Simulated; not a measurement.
**Cs: nanowires**

Aim: for Cs, find the energy, period and gap of thin wires.

Program: an electronic-structure code. Level of theory: DFT PBE, scalar-relativistic, plane waves, PAW. These are calculated values, not measurements.

3 further runs of the same task are left out: 2 that didn't finish, 1 set aside as unsound or not needed.

## Step 1: The system as given

Symmetry: Im-3m, No. 229, cubic system. The conventional cell has a = 6.159 Å, b = 6.159 Å, c = 6.159 Å, α = 90.00°, β = 90.00°, γ = 90.00°.

Structure file:

```xyz
1
Lattice="-3.0794 3.0794 3.0794 3.0794 -3.0794 3.0794 3.0794 3.0794 -3.0794" Properties=species:S:1:pos:R:3 pbc="T T T"
Cs    0.0000    0.0000    0.0000
```

It is the result of an earlier relaxation at this level (volume 116.81 Å³/atom; gap on the mesh: none (metal)).

## Step 2: The [001] wire, 4 host atoms a period

The wire is cut from the relaxed crystal, periodic along c with vacuum across. Atoms and period relax; energies count from the bulk, -5670.7602 eV an atom.

The cell holds 4 Cs: a = 15.200 Å, b = 15.500 Å, c = 6.159 Å, α = 90.00°, β = 90.00°, γ = 90.00°.

## Step 3: Relaxation

Pressure and volume refer to the whole cell with its vacuum; only the period along c may change.

Contents of input.yaml:

```yaml
crystal:
  lattice:
    - [15.2, 0.0, 0.0]
    - [0.0, 15.5, 0.0]
    - [0.0, 0.0, 6.1588643242]
  atoms:
    - { symbol: Cs, position: [0.2974057788, 0.5, 0.0] }
    - { symbol: Cs, position: [0.7025942212, 0.5, 0.0] }
    - { symbol: Cs, position: [0.5, 0.3013269573, 0.5] }
    - { symbol: Cs, position: [0.5, 0.6986730427, 0.5] }
basis:
  ecutwfc: 420
kpoints:
  mp_grid: { grid: [1, 1, 9] }
hamiltonian:
  xc: pbe
scf:
  occupations: { method: gaussian, width: 0.05 }
output:
  forces: true
  stress: true
  eigenvalues: true
  populations: true
  write_density: true
  write_potential: true
  elf: true
  volumetric_format: npy
relax:
  adjacent_minimum: "off"
  f_tol: 0.02
  max_steps: 45
  cell: { fix: [a, b, alpha, beta, gamma], stress_tol: 0.03 }
```

Started as:

```bash
> dft run input.yaml --threads 4 --pin off --max-ram 9216MiB --backend cpu --events-out ev --progress --plain --runs-dir out
```

What it wrote, shortened:

```text
Warning: RAYON_NUM_THREADS=4 ignored (pool sized by the plan → 4); use --threads N
[...]
Pseudopotentials: kind: paw
Pseudopotential: Cs, paw, valence charge 9, recommended cutoff 420 eV (normal), Cs.paw
Functional definition: PBE
[...]
Crystal: 4 atoms, lattice volume = 1451.028 Å³
Basis set: ecut = 420 eV, 28397 PW (Γ), exchange–correlation on 216×216×90 points (8 copies of the dense FFT grid, shifted against one another)
Bands: 22, of which v1, the nominal top of the filled ones, is band 18 counted from 1 (17 counted from 0)
Symmetry: 8 space group operations
Space group: Pmmm (ITA 47), of the structure as read, at distance tolerance 1.1e-4 Å
k-points: 5 of 9
[...]
SCF iter   1: F=—  HF=-22682.192813 eV  |F-HF|=—  |Δ(HF+E_count)|=         —  Δρ=7.06e-4  dr2=1.20e-1  ethr=1.77e-3  ⟨swp⟩=10.6  Hψ=667  notcnv=0
[...]
relax step   1: F+E_penalty+E_count = -22682.18106323 eV  Δ(F+E_penalty+E_count) = +0.000e0 eV  max|allowed force component| = 2.550e-2 eV/Å  Δτ_max = 0.0000 Å  P = -0.042 GPa  Ω = 1451.028 Å³  fix = [a, b, alpha, beta, gamma]  reactions: a +0.002, b +0.003 GPa  (8 SCF iters, dr2 [...]
relax step   4: F+E_penalty+E_count = -22682.24938682 eV  Δ(F+E_penalty+E_count) = -1.834e-2 eV  max|allowed force component| = 1.724e-2 eV/Å  Δτ_max = 0.0410 Å  P = +0.021 GPa  Ω = 1303.444 Å³  energy of the carried Pulay correction = +4.573e-5 eV  fix = [a, b, alpha, beta, gamma]  [...]
relax step   5: F+E_penalty+E_count = -22682.25166650 eV  Δ(F+E_penalty+E_count) = -2.280e-3 eV  max|allowed force component| = 1.033e-2 eV/Å  Δτ_max = 0.0448 Å  P = +0.022 GPa  Ω = 1284.958 Å³  energy of the carried Pulay correction = +5.181e-5 eV  fix = [a, b, alpha, beta, gamma]  [...]
[...]
```

## Step 4: The output, continued: wire along [0 0 1], 4 atoms a period

Output, continued:

```text
Basis set: ecut = 420 eV, 24895 PW (Γ), exchange–correlation on 216×216×90 points (8 copies of the dense FFT grid, shifted against one another)
iter 1 solved again at ethr=2.58e-6 eV; its pass at ethr=3.10e-3 eV (dr2=9.29e-4 eV) is discarded
SCF iter   1: F=—  HF=-22682.251796 eV  |F-HF|=—  |Δ(HF+E_count)|=         —  Δρ=9.48e-5  dr2=5.44e-4  ethr=2.58e-6  ⟨swp⟩=3.4  Hψ=825  notcnv=0
preconditioner: auto → LDOS  [insulator: Δε(μ)=0.207 eV  Ē_g=1.099 eV  σ=0.050 eV  W_gap=0.63  n_scr=86 (ndim 8)  ℏωp=2.1 eV  f_vac=0.535  D(μ)=7.82/eV (n_scr^D=20)  ε∞_Penn≈4.6  β→1.0]
SCF iter   2: F=—  HF=-22682.252182 eV  |F-HF|=—  |Δ(HF+E_count)|=   3.86e-4  Δρ=3.09e-5  dr2=1.12e-4  ethr=1.51e-6  ⟨swp⟩=2.0  Hψ=137  notcnv=0
SCF iter   3: F=—  HF=-22682.252181 eV  |F-HF|=—  |Δ(HF+E_count)|=   8.21e-7  Δρ=2.12e-5  dr2=1.00e-5  ethr=3.11e-7  ⟨swp⟩=2.2  Hψ=184  notcnv=0
SCF iter   4: F=—  HF=-22682.252180 eV  |F-HF|=—  |Δ(HF+E_count)|=   8.12e-7  Δρ=4.40e-6  dr2=7.34e-7  ethr=2.78e-8  ⟨swp⟩=2.0  Hψ=201  notcnv=0
SCF iter   5: F=—  HF=-22682.252243 eV  |F-HF|=—  |Δ(HF+E_count)|=   6.21e-5  Δρ=1.20e-6  dr2=6.40e-8  ethr=2.04e-9  ⟨swp⟩=2.6  Hψ=190  notcnv=0
SCF iter   6: F=—  HF=-22682.252243 eV  |F-HF|=—  |Δ(HF+E_count)|=   3.68e-8  Δρ=5.39e-7  dr2=9.99e-9  ethr=1.78e-10  ⟨swp⟩=2.0  Hψ=193  notcnv=0
SCF iter   7: F=—  HF=-22682.252243 eV  |F-HF|=—  |Δ(HF+E_count)|=   2.27e-9  Δρ=1.68e-7  dr2=1.31e-9  ethr=2.77e-11  ⟨swp⟩=2.0  Hψ=198  notcnv=0
SCF iter   8: F=—  HF=-22682.252243 eV  |F-HF|=—  |Δ(HF+E_count)|=  5.31e-10  Δρ=4.82e-8  dr2=1.08e-10  ethr=3.64e-12  ⟨swp⟩=2.6  Hψ=184  notcnv=0
iter 9 did not close the SCF: its close was put off until two iterations running show no level that it waits for move by more than its bar (scf_convergence_deferred on its scf_iter line)
SCF iter   9: F=-22682.252243 eV  HF=-22682.252243 eV  |F-HF|=3.64e-12  |Δ(HF+E_count)|=  6.18e-11  Δρ=1.45e-8  dr2=5.65e-12  ethr=1.00e-12  ⟨swp⟩=12.0  Hψ=615  notcnv=0
iter 10 did not close the SCF: its close was put off until two iterations running show no level that it waits for move by more than its bar (scf_convergence_deferred on its scf_iter line)
SCF iter  10: F=-22682.252243 eV  HF=-22682.252243 eV  |F-HF|=3.64e-12  |Δ(HF+E_count)|=  7.28e-12  Δρ=5.27e-9  dr2=8.86e-13  ethr=1.00e-12  ⟨swp⟩=5.8  Hψ=522  notcnv=0
SCF iter  11: F=-22682.252243 eV  HF=-22682.252243 eV  |F-HF|=0.00e0  |Δ(HF+E_count)|=  7.28e-12  Δρ=1.51e-9  dr2=9.15e-14  ethr=1.00e-12  ⟨swp⟩=5.2  Hψ=444  notcnv=0
SCF 6 converged in 11 iterations: F = -22682.252243 eV  dr2 = 9.15e-14
relax step   6: F+E_penalty+E_count = -22682.25224257 eV  Δ(F+E_penalty+E_count) = -5.761e-4 eV  max|allowed force component| = 1.056e-3 eV/Å  Δτ_max = 0.0401 Å  P = +0.019 GPa  Ω = 1276.186 Å³  energy of the carried Pulay correction = +5.472e-5 eV  fix = [a, b, alpha, beta, gamma]  reactions: a +0.028, b +0.028 GPa  (11 SCF iters, accepted)
Basis set: ecut = 420 eV, 24895 PW (Γ), exchange–correlation on 216×216×80 points (8 copies of the dense FFT grid, shifted against one another)
Initial wavefunctions: pseudopotential atomic-orbital guess (no wavefunctions were taken with the density)
iter 1 solved again at ethr=2.42e-6 eV; its pass at ethr=3.10e-3 eV (dr2=8.69e-4 eV) is discarded
SCF iter   1: F=—  HF=-22682.252042 eV  |F-HF|=—  |Δ(HF+E_count)|=         —  Δρ=8.79e-6  dr2=9.34e-8  ethr=2.42e-6  ⟨swp⟩=5.2  Hψ=1083  notcnv=0
eigensolver tolerance schedule: the retry pair's looser diagonalisation over-reported the residual by 9310.99 of it (diagonalisation noise at an unbounded share of the residual, at the tolerance the schedule requests for it); recorded, not acted on — ethr = c·dr2/N_el stays at c = 1.0e-1
preconditioner: auto → LDOS  [insulator: Δε(μ)=0.215 eV  Ē_g=1.101 eV  σ=0.050 eV  W_gap=0.64  n_scr=86 (ndim 8)  ℏωp=2.1 eV  f_vac=0.535  D(μ)=7.97/eV (n_scr^D=20)  ε∞_Penn≈4.6  β→1.0]
SCF iter   2: F=—  HF=-22682.252095 eV  |F-HF|=—  |Δ(HF+E_count)|=   5.30e-5  Δρ=5.28e-7  dr2=1.53e-8  ethr=2.59e-10  ⟨swp⟩=4.0  Hψ=245  notcnv=0
SCF iter   3: F=—  HF=-22682.252095 eV  |F-HF|=—  |Δ(HF+E_count)|=  4.98e-10  Δρ=2.74e-7  dr2=1.32e-9  ethr=4.24e-11  ⟨swp⟩=2.0  Hψ=181  notcnv=0
SCF iter   4: F=—  HF=-22682.252095 eV  |F-HF|=—  |Δ(HF+E_count)|=  2.80e-10  Δρ=3.77e-8  dr2=1.97e-10  ethr=3.68e-12  ⟨swp⟩=2.0  Hψ=200  notcnv=0
SCF iter   5: F=—  HF=-22682.252095 eV  |F-HF|=—  |Δ(HF+E_count)|=  1.46e-11  Δρ=2.04e-8  dr2=3.25e-11  ethr=1.00e-12  ⟨swp⟩=1.8  Hψ=117  notcnv=0
SCF iter   6: F=-22682.252095 eV  HF=-22682.252095 eV  |F-HF|=3.64e-12  |Δ(HF+E_count)|=  3.64e-12  Δρ=5.44e-9  dr2=2.05e-12  ethr=1.00e-12  ⟨swp⟩=11.8  Hψ=587  notcnv=0
SCF 7 converged in 6 iterations: F = -22682.252095 eV  dr2 = 2.05e-12
relax step   7: F+E_penalty+E_count = -22682.25209519 eV  Δ(F+E_penalty+E_count) = +1.474e-4 eV  max|allowed force component| = 1.064e-3 eV/Å  Δτ_max = 0.0000 Å  P = +0.019 GPa  Ω = 1276.186 Å³  fix = [a, b, alpha, beta, gamma]  reactions: a +0.028, b +0.028 GPa  stress off target by 2.15e-3 GPa on what of the cell is left free  SCF on the basis re-selected at this cell (its energy is not comparable with the rows above)  (6 SCF iters)
basis re-selected at this cell: Δ(F+E_penalty+E_count) = +1.474e-4 eV, ΔP = +0.000 GPa vs the last step (what re-selecting the basis moved, of the pressure what is left beyond the Pulay correction that the steps carried, after the strain that the cell walked since its last selection, with what the two solves' SCF thresholds leave and, on support functions, any second-order correction that the steps lacked; it is no measure of the basis error at this ecutwfc). The dense FFT grid was sized anew with the basis: this SCF ran on 108×108×40 points, the steps before it on 108×108×45, so part of this shift can come from that change (see relax.cell in the input reference). This SCF's stress stands 2.15e-3 GPa from its target on what of the cell is left free (relax.cell.stress_tol is 3.00e-2 GPa) and its largest allowed force component is 1.06e-3 eV/Å (relax.f_tol is 2.00e-2 eV/Å): within both
WARN: The output density's exchange-correlation potential varies sharply where the density is thin. Do not read a vacuum level from v_tot or v_xc, or from such a field of the output density. On a cell that repeats whose density bears no net charge and no dipole along the vacuum's axis use v_es (v_loc + v_h of the components); under efield.dipole_correction with no amplitude use v_es + v_field, which holds any external_charges[].barrier, or the levels of the report's work_function block, which leave it out; under a non-zero efield.amplitude the vacuum is tilted and has no level; on a cell that repeats and bears such a dipole with no correction it is tilted too, and efield.dipole_correction with no amplitude gives each side of its ramp a level where efield: is served; in a cell that repeats whose density bears a net charge (total_charge, or a fill off its count) it is curved and has none; of a slab under crystal.periodic whose density bears no net charge use v_es, which has a level on each side, short of where the two are joined; of another it falls or rises all the way out and has none; of a slab beside external_charges read slab_vacuum_level instead, which it has where they leave it neutral. The grid or the basis barely resolves most such structure, and the values can differ between equally converged runs; as a rule a tighter scf.convergence.dr2_threshold does not remove it. Where the density itself ripples (under the LDA too) a higher basis.ecutwfc lessens it. The files hold the spikes' plane waves up to the density's cutoff. Files: v_tot_of_output_density and the like, and their columns of v_z.tsv (output.write_potential); v_xc_of_output_density and the like, and their columns of v_comp_z.tsv (output.write_potential_components). Measured: with its Gaussian average of σ = 0.25 Å subtracted twice, the exchange-correlation potential is over 0.1 eV at 23242 of the grid points where the equally averaged density (valence and model cores) is under 1e-3 e/Å³, and 1.16 eV at the most among them, at an averaged density of 1.2e-6 e/Å³. The input density's (outcome.potential() and, of a run that writes arrays, v_tot and v_xc) is over 0.1 eV, so measured, at 23242 points of its own thin density, 1.16 eV at the most. See output.write_potential in the manual, Limitations
SCF converged after 6 iterations
Free energy (F): -22682.252095 eV
Harris-Foulkes:  -22682.252095 eV  (|F-HF|=3.64e-12)
Internal energy: -22682.242128 eV  (E = F + TS)
E sigma→0 (E₀):  -22682.247112 eV
Entropy (-TS):   -0.009967 eV (-2.492 meV/atom)
Fermi energy:    -0.407640 eV
--- Per-component energies (eV) ---
  E_band       = -469.260402
  E_kinetic    = 562.276575
  E_local      = -3493.145005  (includes V_loc(G=0)·N_el)
  E_nonlocal   = 121.060137
  E_hartree    = 1460.422965
  E_xc         = -690.570911
  E_vxc        = -496.911984  (∫ρ·V_xc dr)
  E_paw        = -20267.108280  (= ΣΔE_a)
  E_vpaw       = -83.386092  (= ΣTr[D̂ρ^β])
  E_aug_tail   = -0.000005  (compensation charges beyond the density's cutoff)
  E_ewald      = -375.177604
  E_smearing   = -0.009967  (= −TS)
  E_closure    = -0.000000  (closes the sum)
  Σ components = -22682.252095   (vs F -22682.252095, Δ=0.00e0)
--- Forces (eV/Å), atoms counted from 1 ---
  atom   1  Cs    -0.00009162     0.00000000    -0.00000000
  atom   2  Cs     0.00009162     0.00000000     0.00000000
  atom   3  Cs    -0.00000000    -0.00106443     0.00000000
  atom   4  Cs     0.00000000     0.00106443    -0.00000000
  max |Σ_I F_I| component: 4.04e-28 eV/Å
--- Stress (GPa, compression-positive) ---
        0.027859      -0.000000       0.000000
       -0.000000       0.028214       0.000000
        0.000000       0.000000       0.002148
  P = ⅓ Tr σ = 0.0194 GPa (0.194 kbar)
--- Band table (eV; the first three rows and the last of 5) ---
  k-point 0: bands = ["-24.4583", "-24.4566", "-24.4510", "-24.4495", "-11.3235", "-11.3073", "-11.3035", "-11.3006", "-11.2417", "-11.2416", "-11.2388", "-11.2246", "-11.2187", "-11.2011", "-11.1965", "-11.1797", "-1.5777", "-0.8052", "-0.7876", "-0.2056", "0.1478", "0.4891"]
  k-point 1: bands = ["-24.4579", "-24.4563", "-24.4508", "-24.4494", "-11.3213", "-11.3039", "-11.3014", "-11.2987", "-11.2495", "-11.2443", "-11.2426", "-11.2262", "-11.2203", "-11.2067", "-11.2029", "-11.1889", "-1.4912", "-0.7167", "-0.6990", "-0.1182", "0.1809", "0.5087"]
  k-point 2: bands = ["-24.4568", "-24.4557", "-24.4501", "-24.4492", "-11.3161", "-11.2965", "-11.2946", "-11.2945", "-11.2695", "-11.2554", "-11.2537", "-11.2311", "-11.2245", "-11.2170", "-11.2160", "-11.2112", "-1.2440", "-0.4704", "-0.4527", "0.1151", "0.2749", "0.5589"]
  k-point 4: bands = ["-24.4546", "-24.4544", "-24.4489", "-24.4489", "-11.3115", "-11.3072", "-11.3023", "-11.3012", "-11.2715", "-11.2665", "-11.2652", "-11.2508", "-11.2411", "-11.2375", "-11.2314", "-11.2287", "-0.4203", "0.0324", "0.2034", "0.2171", "0.6022", "0.7212"]
--- Relaxed structure (6 steps of the walk, 6 accepted, 1 SCFs on fresh bases) ---
  F+E_penalty+E_count = -22682.25209519 eV   max|allowed force component| = 1.064e-3 eV/Å   (the final SCF, on the basis selected at the relaxed cell)
  cell:  # Å, volume = 1276.1855 Å³
    - [15.2, -9.706753600308434e-127, 1.3858937804399155e-79]
    - [-9.898334263472416e-127, 15.5, 1.4933482234577055e-112]
    - [5.6154814220276734e-80, 5.933760707781362e-113, 5.416746811553416]
  atoms:
    - { symbol: Cs, position: [0.2936831630636039, 0.5, 5.100014302094485e-19] }
    - { symbol: Cs, position: [0.7063168369363961, 0.5, -5.100014302094484e-19] }
    - { symbol: Cs, position: [0.49999999999999994, 0.2928870429364423, 0.5] }
    - { symbol: Cs, position: [0.49999999999999994, 0.7071129570635576, 0.5] }
--- Löwdin populations: 4 sites ---
  site symbol       q [e]
     0     Cs      8.9583
     1     Cs      8.9583
     2     Cs      8.9599
     3     Cs      8.9599
  spilling = 0.004547 (of n_electrons = 36.000000)
```

Run time: 38 s. Hardware: 4 threads of AMD EPYC 7R43 (Zen 3), shared host; peak memory 1.7 GiB.

Step by step:

| step | energy from step 1 (eV/cell) | largest force component (eV/Å) | pressure (GPa) | volume (Å³) |
| --- | --- | --- | --- | --- |
| 1 | 0.0000 | 0.0255 | -0.04 | 1451.03 |
| 2 | -0.0052 | 0.0235 | -0.04 | 1444.63 |
| 3 | -0.0500 | 0.0025 | -0.01 | 1374.32 |
| 4 | -0.0683 | 0.0172 | 0.02 | 1303.44 |
| 5 | -0.0706 | 0.0103 | 0.02 | 1284.96 |
| 6 | -0.0712 | 0.0011 | 0.02 | 1276.19 |
| 7 | -0.0710 | 0.0011 | 0.02 | 1276.19 |

Step 1 is the start. Step 7 repeats the geometry before on a plane-wave basis chosen anew for that cell, so the energy can jump there without any move; the table keeps such jumps.

| input's cell | before | after | change |
| --- | --- | --- | --- |
| a (Å) | 15.200 | 15.200 | +0.0 % |
| b (Å) | 15.500 | 15.500 | +0.0 % |
| c (Å) | 6.159 | 5.417 | -12.0 % |
| volume (Å³/atom) | 362.76 | 319.05 | -12.0 % |

The largest move, 0.13 Å, apart from the change of the cell, is shared by several atoms, Cs3 among them.

Per atom:

| atom | Löwdin electrons |
| --- | --- |
| Cs1 | 8.96 |
| Cs2 | 8.96 |
| Cs3 | 8.96 |
| Cs4 | 8.96 |

The Löwdin counts miss 0.16 of the 36 electrons, which the atomic orbitals do not span, so they are no charges.

Density in a lattice plane of the grid's cell (edges 15.20 and 5.42 Å, at 0.500 of the third edge), which holds Cs.

Ten even steps from '0' (-0.02 e/Å³) to '9' (1.14 e/Å³):
```
000001797100000179710000
000000111000000011100000
000000000000000000000000
000000000000000000000000
000000000000000000000000
000000111000000011100000
000001797100000179710000
000002909300000390920000
```
Columns run along the first of these edges and rows up along the second, over one cell in 24 and 8 even steps from the bottom left corner. Atoms in the plane (fractional): Cs at (0.29, 0.00), Cs at (0.71, 1.00).

ELF in the same plane.

Values, 6 rows by 12 columns:
```
0.00 0.10 0.07 0.86 0.86 0.05 0.24 0.05 0.86 0.86 0.07 0.10
0.00 0.10 0.09 0.10 0.09 0.19 0.25 0.19 0.09 0.10 0.09 0.10
0.00 0.11 0.47 0.34 0.41 0.45 0.23 0.45 0.41 0.34 0.47 0.11
0.00 0.10 0.09 0.10 0.09 0.19 0.25 0.19 0.09 0.10 0.09 0.10
0.00 0.10 0.07 0.86 0.86 0.05 0.24 0.05 0.86 0.86 0.07 0.10
0.00 0.09 0.17 0.79 0.67 0.09 0.23 0.09 0.67 0.79 0.17 0.09
```
Columns run along the first of these edges and rows up along the second, over one cell in 12 and 6 even steps from the bottom left corner. Atoms in the plane (fractional): Cs at (0.29, 0.00), Cs at (0.71, 1.00).

Both are smooth fields of the valence electrons: close to the nuclei they are not physical.

Derived from the relaxed structure:

```
excess energy (eV per host atom) : 0.198
line energy (eV/Å)               : 0.146
period (Å)                       : 5.417
gap on the mesh (eV)             : 0
```

## Step 5: Next: the [001] wire, 10 host atoms a period

The wire is cut from the relaxed crystal, periodic along c with vacuum across. Atoms and period relax; energies count from the bulk, -5670.7602 eV an atom.

The cell holds 10 Cs: a = 18.200 Å, b = 21.600 Å, c = 6.159 Å, α = 90.00°, β = 90.00°, γ = 90.00°.

## Step 6: Relaxing it

Pressure and volume refer to the whole cell with its vacuum; only the period along c may change.

Contents of input.yaml:

```yaml
crystal:
  lattice:
    - [18.2, 0.0, 0.0]
    - [0.0, 21.6, 0.0]
    - [0.0, 0.0, 6.1588643242]
  atoms:
    - { symbol: Cs, position: [0.4154002153, 0.2148673924, 0.0] }
    - { symbol: Cs, position: [0.4154002153, 0.5, 0.0] }
    - { symbol: Cs, position: [0.4154002153, 0.7851326076, 0.0] }
    - { symbol: Cs, position: [0.753799354, 0.2148673924, 0.0] }
    - { symbol: Cs, position: [0.753799354, 0.5, 0.0] }
    - { symbol: Cs, position: [0.753799354, 0.7851326076, 0.0] }
    - { symbol: Cs, position: [0.246200646, 0.3574336962, 0.5] }
    - { symbol: Cs, position: [0.246200646, 0.6425663038, 0.5] }
    - { symbol: Cs, position: [0.5845997847, 0.3574336962, 0.5] }
    - { symbol: Cs, position: [0.5845997847, 0.6425663038, 0.5] }
basis:
  ecutwfc: 420
kpoints:
  mp_grid: { grid: [1, 1, 9] }
hamiltonian:
  xc: pbe
scf:
  occupations: { method: gaussian, width: 0.05 }
output:
  forces: true
  stress: true
  eigenvalues: true
  populations: true
  write_density: true
  write_potential: true
  elf: true
  volumetric_format: npy
relax:
  adjacent_minimum: "off"
  f_tol: 0.02
  max_steps: 45
  cell: { fix: [a, b, alpha, beta, gamma], stress_tol: 0.03 }
```

Started as:

```bash
> dft run input.yaml --threads 4 --pin off --max-ram 9216MiB --backend cpu --events-out ev --progress --plain --runs-dir out
```

What it wrote, shortened:

```text
Warning: RAYON_NUM_THREADS=4 ignored (pool sized by the plan → 4); use --threads N
[...]
[... 3 set-up lines as earlier in the session ...]
[...]
Crystal: 10 atoms, lattice volume = 2421.173 Å³
Basis set: ecut = 420 eV, 47397 PW (Γ), exchange–correlation on 250×300×90 points (8 copies of the dense FFT grid, shifted against one another)
Bands: 55, of which v1, the nominal top of the filled ones, is band 45 counted from 1 (44 counted from 0)
Symmetry: 4 space group operations
Space group: Pmm2 (ITA 25), of the structure as read, at distance tolerance 1.3e-4 Å
k-points: 5 of 9
[...]
SCF iter   1: F=—  HF=-56706.577942 eV  |F-HF|=—  |Δ(HF+E_count)|=         —  Δρ=1.81e-3  dr2=4.59e0  ethr=1.77e-3  ⟨swp⟩=14.8  Hψ=1480  notcnv=0
[...]
relax step  17: F+E_penalty+E_count = -56706.73157443 eV  Δ(F+E_penalty+E_count) = -2.779e-2 eV  max|allowed force component| = 4.778e-2 eV/Å  Δτ_max = 0.1944 Å  P = -0.072 GPa  Ω = 2049.914 Å³  energy of the carried Pulay correction = +1.562e-4 eV  fix = [a, b, alpha, beta, gamma]  [...]
relax step  18: F+E_penalty+E_count = -56706.76006476 eV  Δ(F+E_penalty+E_count) = -2.849e-2 eV  max|allowed force component| = 4.759e-2 eV/Å  Δτ_max = 0.1937 Å  P = -0.071 GPa  Ω = 2048.284 Å³  energy of the carried Pulay correction = +1.570e-4 eV  fix = [a, b, alpha, beta, gamma]  [...]
relax step  19: F+E_penalty+E_count = -56706.78730355 eV  Δ(F+E_penalty+E_count) = -2.724e-2 eV  max|allowed force component| = 4.306e-2 eV/Å  Δτ_max = 0.1944 Å  P = -0.069 GPa  Ω = 2044.520 Å³  energy of the carried Pulay correction = +1.587e-4 eV  fix = [a, b, alpha, beta, gamma]  [...]
```

(Continued in part 2 of 2.)
